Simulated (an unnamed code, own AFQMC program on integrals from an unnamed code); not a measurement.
**ScClF (quartet): quantum Monte Carlo beside coupled cluster as a fragment species, def2-SVP**

Aim: compute ScClF (quartet) with auxiliary-field quantum Monte Carlo on the same integrals as coupled cluster, and set the energies side by side.

The runs use the unnamed code, Gaussian basis, and an in-house AFQMC program on its integrals; all values are calculated; def2-SVP, frozen cores.

To be run: CCSD(T) on UHF; PBE (unrestricted); CCSDT(Q) on UHF; CCSD(T) on UHF; r2SCAN (unrestricted); PBE0 (unrestricted); B3LYP (unrestricted); CCSD(T) on UHF; wB97M-V (unrestricted); B2PLYP (unrestricted); PBE (unrestricted); r2SCAN (unrestricted); PBE0 (unrestricted); B3LYP (unrestricted); wB97M-V (unrestricted); B2PLYP (unrestricted); Phaseless AFQMC, CISD trial on UHF.

18 further runs of the same task are left out: 3 that didn't finish, 15 set aside as unsound or not needed. Runs told in other sessions of the task aren't counted.

## Step 1: The geometry

The geometry is a PBE0/def2-SVP stationary point (not a proven minimum).

3 atoms, charge 0, spin multiplicity 4.

Atoms are counted from 1 here; the program's logs count them from 0.

Bond lengths: Sc1–F2 1.918 Å, Sc1–Cl3 2.691 Å. Angles: F2–Sc1–Cl3 58.1°.

## Step 2: CCSD(T) on UHF

Input file in.yaml:

```yaml
crystal:
  periodic: [false, false, false]
  atoms:
    - {symbol: Sc, position_ang: [0.414208, 0.564940, -0.530829]}
    - {symbol: F, position_ang: [1.180228, 0.203776, -2.251784]}
    - {symbol: Cl, position_ang: [1.678025, 2.467644, -1.953247]}
basis:
  gaussian: {orbitals: def2-SVP}
magnetization: {spin_polarized: true, initial_magnetization: 3}
correlation: {method: ccsd_t, electrons: outside_noble_gas, hamiltonian_folder: ham}
```

Launch:

```sh
$ dft run in.yaml --threads 1 --pin off --events-out ev --progress --plain --max-ram 24576MiB --backend cuda --devices 0, --max-vram 18GiB
```

The program printed (excerpt; [...] marks lines left out):

```text
Functional definition: HF
  name "HF"
  cite "Fock, Z. Phys. 61, 126 (1930) doi:10.1007/BF01340294"
  parent pbe
[...]
637 factors; integrals over basis functions are off by at most 4.7e-4 eV
[...]
mean field -35875.34789157 eV, -1318.3947178312 hartree, gradient 1.6e-6 eV, S^2 3.758947; 28 other end points of the search recorded, 0 dependent functions left out
determinant -35875.34789157 eV, -1318.3947178312 hartree, with singles and doubles -35884.88875830 eV, -1318.7453382163 hartree
determinant -35875.27425824 eV, -1318.3920118560 hartree, with singles and doubles -35884.81343153 eV, -1318.7425700085 hartree
determinant -35874.89254640 eV, -1318.3779842046 hartree, with singles and doubles -35884.46294720 eV, -1318.7296899469 hartree
determinant -35874.88286216 eV, -1318.3776283155 hartree, with singles and doubles -35884.44887921 eV, -1318.7291729580 hartree
determinant -35874.49316143 eV, -1318.3633070778 hartree, with singles and doubles -35883.95668890 eV, -1318.7110852978 hartree
determinant -35874.38959971 eV, -1318.3595012547 hartree, with singles and doubles -35883.84649296 eV, -1318.7070356717 hartree
determinant -35874.04584500 eV, -1318.3468685021 hartree, with singles and doubles -35883.52143153 eV, -1318.6950898842 hartree
determinant -35873.96796664 eV, -1318.3440065250 hartree, with singles and doubles -35883.44823864 eV, -1318.6924000954 hartree
[...]
determinant -35872.94055650 eV, -1318.3062498988 hartree, with singles and doubles -35882.61682174 eV, -1318.6618460878 hartree
determinant -35872.87019105 eV, -1318.3036640162 hartree, with singles and doubles -35882.58509239 eV, -1318.6606800556 hartree
determinant -35872.71709728 eV, -1318.2980379240 hartree, with singles and doubles -35882.41341166 eV, -1318.6543709050 hartree
determinant -35872.56380360 eV, -1318.2924044854 hartree, with singles and doubles -35882.26762552 eV, -1318.6490133632 hartree
determinant -35872.28985686 eV, -1318.2823371281 hartree, with singles and doubles -35882.18133690 eV, -1318.6458423151 hartree
determinant -35875.34789157 eV, -1318.3947178312 hartree, with singles and doubles -35884.89371997 eV, -1318.7455205542 hartree
determinant -35875.27425824 eV, -1318.3920118560 hartree, with singles and doubles -35884.81843455 eV, -1318.7427538662 hartree
determinant -35874.89254640 eV, -1318.3779842046 hartree, with singles and doubles -35884.47063144 eV, -1318.7299723375 hartree
determinant -35874.88286216 eV, -1318.3776283155 hartree, with singles and doubles -35884.45466887 eV, -1318.7293857240 hartree
15 core orbitals not correlated: weight in the atoms' cores, before any rotation towards them, 0.852 or more for the frozen orbitals, at most 0.154 for the correlated occupied ones
reference -35875.34789157 eV, -1318.3947178312 hartree; 10, 7 occupied and 38, 41 virtual orbitals, 637 factors
second order -9.00621555 eV of doubles, -0.00000000 eV of singles
cycle   1  -9.54582917 eV  change   -7.8e-7 eV  update   3.9e-6
perturbative correction -0.17014328 eV, -0.0062526503 hartree
Total energy: -35885.06386402 eV, -1318.7517732330 hartree
```

It took 14 s on 1 × NVIDIA H100 80GB HBM3 with 1 thread of AMD EPYC 7R13 (Zen 3), shared host; peak host memory 1.6 GiB.

From the report: ⟨S²⟩ of the determinant 3.759 (pure quartet: 3.75); correlation -9.7160 eV; T1 0.025; largest double amplitude 0.03.

This run also writes the integrals to the folder ham.

## Step 3: PBE (unrestricted)

in.yaml: that of step 2 with these lines changed.

```diff
@@ -9,2 +9,3 @@
 magnetization: {spin_polarized: true, initial_magnetization: 3}
-correlation: {method: ccsd_t, electrons: outside_noble_gas, hamiltonian_folder: ham}
+hamiltonian: {xc: {name: PBE}}
+output: {orbitals: {seedname: orbitals}}
```

Launch:

```sh
$ dft run in.yaml --threads 1 --pin off --events-out ev --progress --plain --max-ram 8192MiB --backend cpu
```

The program printed (excerpt; [...] marks lines left out):

```text
Functional definition: PBE
  name "PBE"
  cite "Perdew, Burke & Ernzerhof, Phys. Rev. Lett. 77, 3865 (1996) doi:10.1103/PhysRevLett.77.3865"
  parent pbe
[...]
725 factors; their error is unknown
[...]
mean field -35915.84504675 eV, -1319.8829608340 hartree, gradient 3.5e-6 eV, S^2 3.751841; 8 other end points of the search recorded, 0 dependent functions left out
reference -35915.84510937 eV, -1319.8829631351 hartree; 25, 22 occupied and 38, 41 virtual orbitals, 725 factors
Total energy: -35915.84510937 eV, -1319.8829631351 hartree
```

Run time: 21 s. Hardware: 1 thread of AMD EPYC 7R13 (Zen 3), shared host; peak memory 1.6 GiB.

From the report: ⟨S²⟩ of the determinant 3.752 (pure quartet: 3.75).

## Step 4: CCSDT(Q) on UHF

in.yaml: that of step 3 with these lines changed.

```diff
@@ -9,3 +9,2 @@
 magnetization: {spin_polarized: true, initial_magnetization: 3}
-hamiltonian: {xc: {name: PBE}}
-output: {orbitals: {seedname: orbitals}}
+correlation: {method: ccsdt_q, electrons: outside_noble_gas}
```

Launch:

```sh
$ dft run in.yaml --threads 1 --pin off --events-out ev --progress --plain --max-ram 24576MiB --backend cuda --devices 0, --max-vram 18GiB
```

The program printed (excerpt; [...] marks lines left out):

```text
Functional definition: HF
  name "HF"
  cite "Fock, Z. Phys. 61, 126 (1930) doi:10.1007/BF01340294"
  parent pbe
[...]
1154 factors; integrals over basis functions are off by at most 1.6e-7 eV
[...]
mean field -35875.34803775 eV, -1318.3947232032 hartree, gradient 2.5e-6 eV, S^2 3.758947; 28 other end points of the search recorded, 0 dependent functions left out
determinant -35875.34803775 eV, -1318.3947232032 hartree, with singles and doubles -35884.88894029 eV, -1318.7453449044 hartree
determinant -35875.27439738 eV, -1318.3920169693 hartree, with singles and doubles -35884.81360746 eV, -1318.7425764738 hartree
determinant -35874.89269816 eV, -1318.3779897818 hartree, with singles and doubles -35884.46313583 eV, -1318.7296968791 hartree
determinant -35874.88300984 eV, -1318.3776337426 hartree, with singles and doubles -35884.44906260 eV, -1318.7291796973 hartree
[...]
determinant -35875.27439738 eV, -1318.3920169693 hartree, with singles and doubles -35884.81861032 eV, -1318.7427603254 hartree
determinant -35874.89269816 eV, -1318.3779897818 hartree, with singles and doubles -35884.47081994 eV, -1318.7299792648 hartree
determinant -35874.88300984 eV, -1318.3776337426 hartree, with singles and doubles -35884.45485430 eV, -1318.7293925386 hartree
15 core orbitals not correlated: weight in the atoms' cores, before any rotation towards them, 0.852 or more for the frozen orbitals, at most 0.154 for the correlated occupied ones
reference -35875.34803775 eV, -1318.3947232032 hartree; 10, 7 occupied and 38, 41 virtual orbitals, 1154 factors
second order -9.00626368 eV of doubles, -0.00000000 eV of singles
cycle   1  -9.21567841 eV  change   -2.1e-1 eV  update   1.0e-1
[...]
cycle  34  -9.74059888 eV  change   -2.0e-7 eV  update   1.7e-6
perturbative correction -0.02007832 eV, -0.0007378646 hartree
Total energy: -35885.10871495 eV, -1318.7534214741 hartree
```

Wall time 20 s (1 × NVIDIA H100 80GB HBM3 with 1 thread of AMD EPYC 7R13 (Zen 3), shared host); peak host memory 1.6 GiB.

From the report: ⟨S²⟩ of the determinant 3.759 (pure quartet: 3.75); correlation -9.7607 eV; T1 0.025; largest double amplitude 0.03.

## Step 5: CCSD(T) on UHF

in.yaml: that of step 4 with these lines changed.

```diff
@@ -7,4 +7,4 @@
 basis:
-  gaussian: {orbitals: def2-SVP}
+  gaussian: {orbitals: def2-TZVPP}
 magnetization: {spin_polarized: true, initial_magnetization: 3}
-correlation: {method: ccsdt_q, electrons: outside_noble_gas}
+correlation: {method: ccsd_t, electrons: outside_noble_gas}
```

The command is unchanged.

The program printed (excerpt; [...] marks lines left out):

```text
Functional definition: HF
  name "HF"
  cite "Fock, Z. Phys. 61, 126 (1930) doi:10.1007/BF01340294"
  parent pbe
[...]
888 factors; integrals over basis functions are off by at most 1.2e-3 eV
[...]
mean field -35885.74792707 eV, -1318.7769120861 hartree, gradient 2.4e-6 eV, S^2 3.763448; 30 other end points of the search recorded, 0 dependent functions left out
determinant -35885.74792707 eV, -1318.7769120861 hartree, with singles and doubles -35898.75725133 eV, -1319.2549959346 hartree
determinant -35885.68347865 eV, -1318.7745436507 hartree, with singles and doubles -35898.69159946 eV, -1319.2525832731 hartree
determinant -35885.28816494 eV, -1318.7600161396 hartree, with singles and doubles -35898.36278245 eV, -1319.2404994707 hartree
determinant -35884.95479135 eV, -1318.7477648862 hartree, with singles and doubles -35897.89441953 eV, -1319.2232874510 hartree
[...]
determinant -35882.64216268 eV, -1318.6627773500 hartree, with singles and doubles -35895.82976733 eV, -1319.1474128820 hartree
determinant -35885.74792707 eV, -1318.7769120861 hartree, with singles and doubles -35898.79588304 eV, -1319.2564156237 hartree
determinant -35885.68347865 eV, -1318.7745436507 hartree, with singles and doubles -35898.72871345 eV, -1319.2539471869 hartree
determinant -35885.28816494 eV, -1318.7600161396 hartree, with singles and doubles -35898.39526202 eV, -1319.2416930730 hartree
15 core orbitals not correlated: weight in the atoms' cores, before any rotation towards them, 0.789 or more for the frozen orbitals, at most 0.225 for the correlated occupied ones
reference -35885.74792707 eV, -1318.7769120861 hartree; 10, 7 occupied and 112, 115 virtual orbitals, 888 factors
second order -12.42133240 eV of doubles, -0.00000000 eV of singles
cycle   1  -13.04795666 eV  change   -6.9e-7 eV  update   6.2e-6
perturbative correction -0.47426551 eV, -0.0174289361 hartree
Total energy: -35899.27014924 eV, -1319.2738445852 hartree
```

Run time: 20 s. Hardware: 1 × NVIDIA H100 80GB HBM3 with 1 thread of AMD EPYC 7R13 (Zen 3), shared host; peak host memory 1.6 GiB.

From the report: ⟨S²⟩ of the determinant 3.763 (pure quartet: 3.75); correlation -13.5222 eV; T1 0.026; largest double amplitude 0.02.

## Step 6: r2SCAN (unrestricted)

in.yaml: that of step 5 with these lines changed.

```diff
@@ -7,4 +7,4 @@
 basis:
-  gaussian: {orbitals: def2-TZVPP}
+  gaussian: {orbitals: def2-SVP}
 magnetization: {spin_polarized: true, initial_magnetization: 3}
-correlation: {method: ccsd_t, electrons: outside_noble_gas}
+hamiltonian: {xc: {name: r2SCAN}}
```

Launch:

```sh
$ dft run in.yaml --threads 1 --pin off --events-out ev --progress --plain --max-ram 8192MiB --backend cpu
```

The program printed (excerpt; [...] marks lines left out):

```text
Functional definition: r2SCAN
  name "r2SCAN"
  cite "Furness, Kaplan, Ning, Perdew & Sun, J. Phys. Chem. Lett. 11, 8208 (2020) doi:10.1021/acs.jpclett.0c02405"
  cite "Furness, Kaplan, Ning, Perdew & Sun, J. Phys. Chem. Lett. 11, 9248 (2020) doi:10.1021/acs.jpclett.0c03077"
  parent r2scan
[...]
725 factors; their error is unknown
[...]
mean field -35926.90933103 eV, -1320.2895657815 hartree, gradient 8.5e-6 eV, S^2 3.754148; 13 other end points of the search recorded, 0 dependent functions left out
reference -35926.90937754 eV, -1320.2895674909 hartree; 25, 22 occupied and 38, 41 virtual orbitals, 725 factors
Total energy: -35926.90937754 eV, -1320.2895674909 hartree
```

Run time: 42 s. Hardware: 1 thread of AMD EPYC 7R13 (Zen 3), shared host; peak memory 1.6 GiB.

From the report: ⟨S²⟩ of the determinant 3.754 (pure quartet: 3.75).

## Step 7: PBE0 (unrestricted)

in.yaml: that of step 6 with these lines changed.

```diff
@@ -9,2 +9,3 @@
 magnetization: {spin_polarized: true, initial_magnetization: 3}
-hamiltonian: {xc: {name: r2SCAN}}
+hamiltonian: {xc: {name: PBE0}}
+output: {orbitals: {seedname: orbitals}}
```

Same command.

The program printed (excerpt; [...] marks lines left out):

```text
Functional definition: PBE0
  name "PBE0"
  cite "Adamo & Barone, J. Chem. Phys. 110, 6158 (1999) doi:10.1063/1.478522"
  cite "Perdew, Burke & Ernzerhof, Phys. Rev. Lett. 77, 3865 (1996) doi:10.1103/PhysRevLett.77.3865"
  parent pbe
[...]
637 factors; integrals over basis functions are off by at most 4.7e-4 eV
[...]
mean field -35917.73682965 eV, -1319.9524825731 hartree, gradient 8.2e-6 eV, S^2 3.753830; 5 other end points of the search recorded, 0 dependent functions left out
reference -35917.73687749 eV, -1319.9524843313 hartree; 25, 22 occupied and 38, 41 virtual orbitals, 637 factors
Total energy: -35917.73687749 eV, -1319.9524843313 hartree
```

Run time: 9 s. Hardware: 1 thread of AMD EPYC 7R13 (Zen 3), shared host; peak memory 1.6 GiB.

From the report: ⟨S²⟩ of the determinant 3.754 (pure quartet: 3.75).

## Step 8: B3LYP (unrestricted)

in.yaml: that of step 7 with these lines changed.

```diff
@@ -9,3 +9,2 @@
 magnetization: {spin_polarized: true, initial_magnetization: 3}
-hamiltonian: {xc: {name: PBE0}}
-output: {orbitals: {seedname: orbitals}}
+hamiltonian: {xc: {name: B3LYP}}
```

The command is unchanged.

The program printed (excerpt; [...] marks lines left out):

```text
Functional definition: B3LYP
  name "B3LYP"
  cite "Stephens, Devlin, Chabalowski & Frisch, J. Phys. Chem. 98, 11623 (1994) doi:10.1021/j100096a001"
  cite "Becke, Phys. Rev. A 38, 3098 (1988) doi:10.1103/PhysRevA.38.3098"
  cite "Lee, Yang & Parr, Phys. Rev. B 37, 785 (1988) doi:10.1103/PhysRevB.37.785"
  cite "Vosko, Wilk & Nusair, Can. J. Phys. 58, 1200 (1980) doi:10.1139/p80-159"
[...]
637 factors; integrals over basis functions are off by at most 4.7e-4 eV
[...]
mean field -35930.44337617 eV, -1320.4194395451 hartree, gradient 4.6e-6 eV, S^2 3.753237; 5 other end points of the search recorded, 0 dependent functions left out
reference -35930.44360738 eV, -1320.4194480417 hartree; 25, 22 occupied and 38, 41 virtual orbitals, 637 factors
Total energy: -35930.44360738 eV, -1320.4194480417 hartree
```

Run time: 7.5 s. Hardware: 1 thread of AMD EPYC 7R13 (Zen 3), shared host; peak memory 1.6 GiB.

From the report: ⟨S²⟩ of the determinant 3.753 (pure quartet: 3.75).

## Step 9: CCSD(T) on UHF

in.yaml: that of step 8 with these lines changed.

```diff
@@ -7,4 +7,4 @@
 basis:
-  gaussian: {orbitals: def2-SVP}
+  gaussian: {orbitals: "def2-QZVPP.json"}
 magnetization: {spin_polarized: true, initial_magnetization: 3}
-hamiltonian: {xc: {name: B3LYP}}
+correlation: {method: ccsd_t, electrons: outside_noble_gas}
```

Launch:

```sh
$ dft run in.yaml --threads 1 --pin off --events-out ev --progress --plain --max-ram 24576MiB --backend cuda --devices 0, --max-vram 18GiB
```

The program printed (excerpt; [...] marks lines left out):

```text
Functional definition: HF
  name "HF"
  cite "Fock, Z. Phys. 61, 126 (1930) doi:10.1007/BF01340294"
  parent pbe
[...]
1386 factors; integrals over basis functions are off by at most 9.8e-4 eV
[...]
mean field -35886.62549395 eV, -1318.8091620742 hartree, gradient 2.7e-6 eV, S^2 3.764391; 26 other end points of the search recorded, 0 dependent functions left out
determinant -35886.62549395 eV, -1318.8091620742 hartree, with singles and doubles -35900.87671761 eV, -1319.3328848840 hartree
determinant -35886.56082642 eV, -1318.8067855863 hartree, with singles and doubles -35900.80793100 eV, -1319.3303570227 hartree
determinant -35886.16624206 eV, -1318.7922848786 hartree, with singles and doubles -35900.48189050 eV, -1319.3183752554 hartree
determinant -35885.83213388 eV, -1318.7800066295 hartree, with singles and doubles -35900.01460168 eV, -1319.3012027077 hartree
[...]
determinant -35883.77575998 eV, -1318.7044362823 hartree, with singles and doubles -35898.13526635 eV, -1319.2321384083 hartree
determinant -35886.62549395 eV, -1318.8091620742 hartree, with singles and doubles -35900.79891042 eV, -1319.3300255223 hartree
determinant -35886.56082642 eV, -1318.8067855863 hartree, with singles and doubles -35900.73027233 eV, -1319.3275031193 hartree
determinant -35886.16624206 eV, -1318.7922848786 hartree, with singles and doubles -35900.39969737 eV, -1319.3153547135 hartree
15 core orbitals not correlated: weight in the atoms' cores, before any rotation towards them, 0.785 or more for the frozen orbitals, at most 0.233 for the correlated occupied ones
reference -35886.62549395 eV, -1318.8091620742 hartree; 10, 7 occupied and 195, 198 virtual orbitals, 1386 factors
second order -13.63584050 eV of doubles, -0.00000000 eV of singles
cycle   1  -14.17341623 eV  change    2.4e-7 eV  update   6.9e-6
perturbative correction -0.56742746 eV, -0.0208525744 hartree
Total energy: -35901.36633763 eV, -1319.3508780879 hartree
```

Run time: 40 s. Hardware: 1 × NVIDIA H100 80GB HBM3 with 1 thread of AMD EPYC 7R13 (Zen 3), shared host; peak host memory 1.6 GiB.

From the report: ⟨S²⟩ of the determinant 3.764 (pure quartet: 3.75); correlation -14.7408 eV; T1 0.026; largest double amplitude 0.02.

## Step 10: wB97M-V (unrestricted)

in.yaml: that of step 9 with these lines changed.

```diff
@@ -7,4 +7,5 @@
 basis:
-  gaussian: {orbitals: "def2-QZVPP.json"}
+  gaussian: {orbitals: def2-SVP}
 magnetization: {spin_polarized: true, initial_magnetization: 3}
-correlation: {method: ccsd_t, electrons: outside_noble_gas}
+hamiltonian: {xc: {name: wB97M-V}}
+output: {orbitals: {seedname: orbitals}}
```

Launch:

```sh
$ dft run in.yaml --threads 1 --pin off --events-out ev --progress --plain --max-ram 8192MiB --backend cpu
```

The program printed (excerpt; [...] marks lines left out):

```text
Functional definition: wB97M-V
  name "wB97M-V"
  cite "Mardirossian & Head-Gordon, J. Chem. Phys. 144, 214110 (2016) doi:10.1063/1.4952647"
  cite "Becke, J. Chem. Phys. 107, 8554 (1997) doi:10.1063/1.475007"
  cite "Vydrov & Van Voorhis, J. Chem. Phys. 133, 244103 (2010) doi:10.1063/1.3521275"
  # Of w^i u^j: cxij and so on, Table III.
[...]
  gx(w, u) = 1 - cx + cx01*u + cx10*w
  gss(w, u) = css00 + css04*u^4 + css10*w + css20*w^2 + css43*w^4*u^3
  gos(w, u) = cos00 + cos10*w + (cos20 + cos21*u)*w^2 + (cos60 + cos61*u)*w^6
[...]
      + integral(e_c_pw_mod_opposite_spin*gos(b97_w_opposite, b97_u_opposite)) + vv10(b, c)
637 factors; integrals over basis functions are off by at most 4.7e-4 eV
125 factors; integrals over basis functions are off by at most 2.9e-5 eV
[...]
mean field -35927.01560250 eV, -1320.2934711859 hartree, gradient 4.5e-6 eV, S^2 3.753020; 5 other end points of the search recorded, 0 dependent functions left out
reference -35927.01566042 eV, -1320.2934733145 hartree; 25, 22 occupied and 38, 41 virtual orbitals, 637 factors
Total energy: -35927.01566042 eV, -1320.2934733145 hartree
```

Wall time 31 s (1 thread of AMD EPYC 7R13 (Zen 3), shared host); peak memory 1.6 GiB.

From the report: ⟨S²⟩ of the determinant 3.753 (pure quartet: 3.75).

## Step 11: B2PLYP (unrestricted)

in.yaml: that of step 10 with these lines changed.

```diff
@@ -9,3 +9,3 @@
 magnetization: {spin_polarized: true, initial_magnetization: 3}
-hamiltonian: {xc: {name: wB97M-V}}
-output: {orbitals: {seedname: orbitals}}
+hamiltonian: {xc: {name: B2PLYP}}
+correlation: {electrons: outside_noble_gas}
```

The command is unchanged.

The program printed (excerpt; [...] marks lines left out):

```text
Functional definition: B2PLYP
  name "B2PLYP"
  cite "Grimme, J. Chem. Phys. 124, 034108 (2006) doi:10.1063/1.2148954"
  cite "Becke, Phys. Rev. A 38, 3098 (1988) doi:10.1103/PhysRevA.38.3098"
  cite "Lee, Yang & Parr, Phys. Rev. B 37, 785 (1988) doi:10.1103/PhysRevB.37.785"
[...]
637 factors; integrals over basis functions are off by at most 4.7e-4 eV
[...]
mean field -35914.22035147 eV, -1319.8232543835 hartree, gradient 6.7e-6 eV, S^2 3.756187; 6 other end points of the search recorded, 0 dependent functions left out
15 core orbitals not correlated: weight in the atoms' cores, before any rotation towards them, 0.918 or more for the frozen orbitals, at most 0.081 for the correlated occupied ones
reference -35914.22049415 eV, -1319.8232596271 hartree; 10, 7 occupied and 38, 41 virtual orbitals, 637 factors
second order -11.26837194 eV of doubles, -0.00000000 eV of singles
Total energy: -35917.26295458 eV, -1319.9350679854 hartree
```

Wall time 9.5 s (1 thread of AMD EPYC 7R13 (Zen 3), shared host); peak memory 1.6 GiB.

From the report: ⟨S²⟩ of the determinant 3.756 (pure quartet: 3.75).

## Step 12: PBE (unrestricted)

in.yaml: that of step 11 with these lines changed.

```diff
@@ -7,5 +7,5 @@
 basis:
-  gaussian: {orbitals: def2-SVP}
+  gaussian: {orbitals: def2-TZVP}
 magnetization: {spin_polarized: true, initial_magnetization: 3}
-hamiltonian: {xc: {name: B2PLYP}}
-correlation: {electrons: outside_noble_gas}
+hamiltonian: {xc: {name: PBE}}
+output: {orbitals: {seedname: orbitals}}
```

Same command.

The program printed (excerpt; [...] marks lines left out):

```text
Functional definition: PBE
  name "PBE"
  cite "Perdew, Burke & Ernzerhof, Phys. Rev. Lett. 77, 3865 (1996) doi:10.1103/PhysRevLett.77.3865"
  parent pbe
[...]
860 factors; their error is unknown
[...]
mean field -35926.26390243 eV, -1320.2658467181 hartree, gradient 4.8e-6 eV, S^2 3.752718; 10 other end points of the search recorded, 0 dependent functions left out
reference -35926.26395336 eV, -1320.2658485896 hartree; 25, 22 occupied and 88, 91 virtual orbitals, 860 factors
Total energy: -35926.26395336 eV, -1320.2658485896 hartree
```

Run time: 28 s. Hardware: 1 thread of AMD EPYC 7R13 (Zen 3), shared host; peak memory 1.6 GiB.

From the report: ⟨S²⟩ of the determinant 3.753 (pure quartet: 3.75).

(Continued in part 2 of 2.)
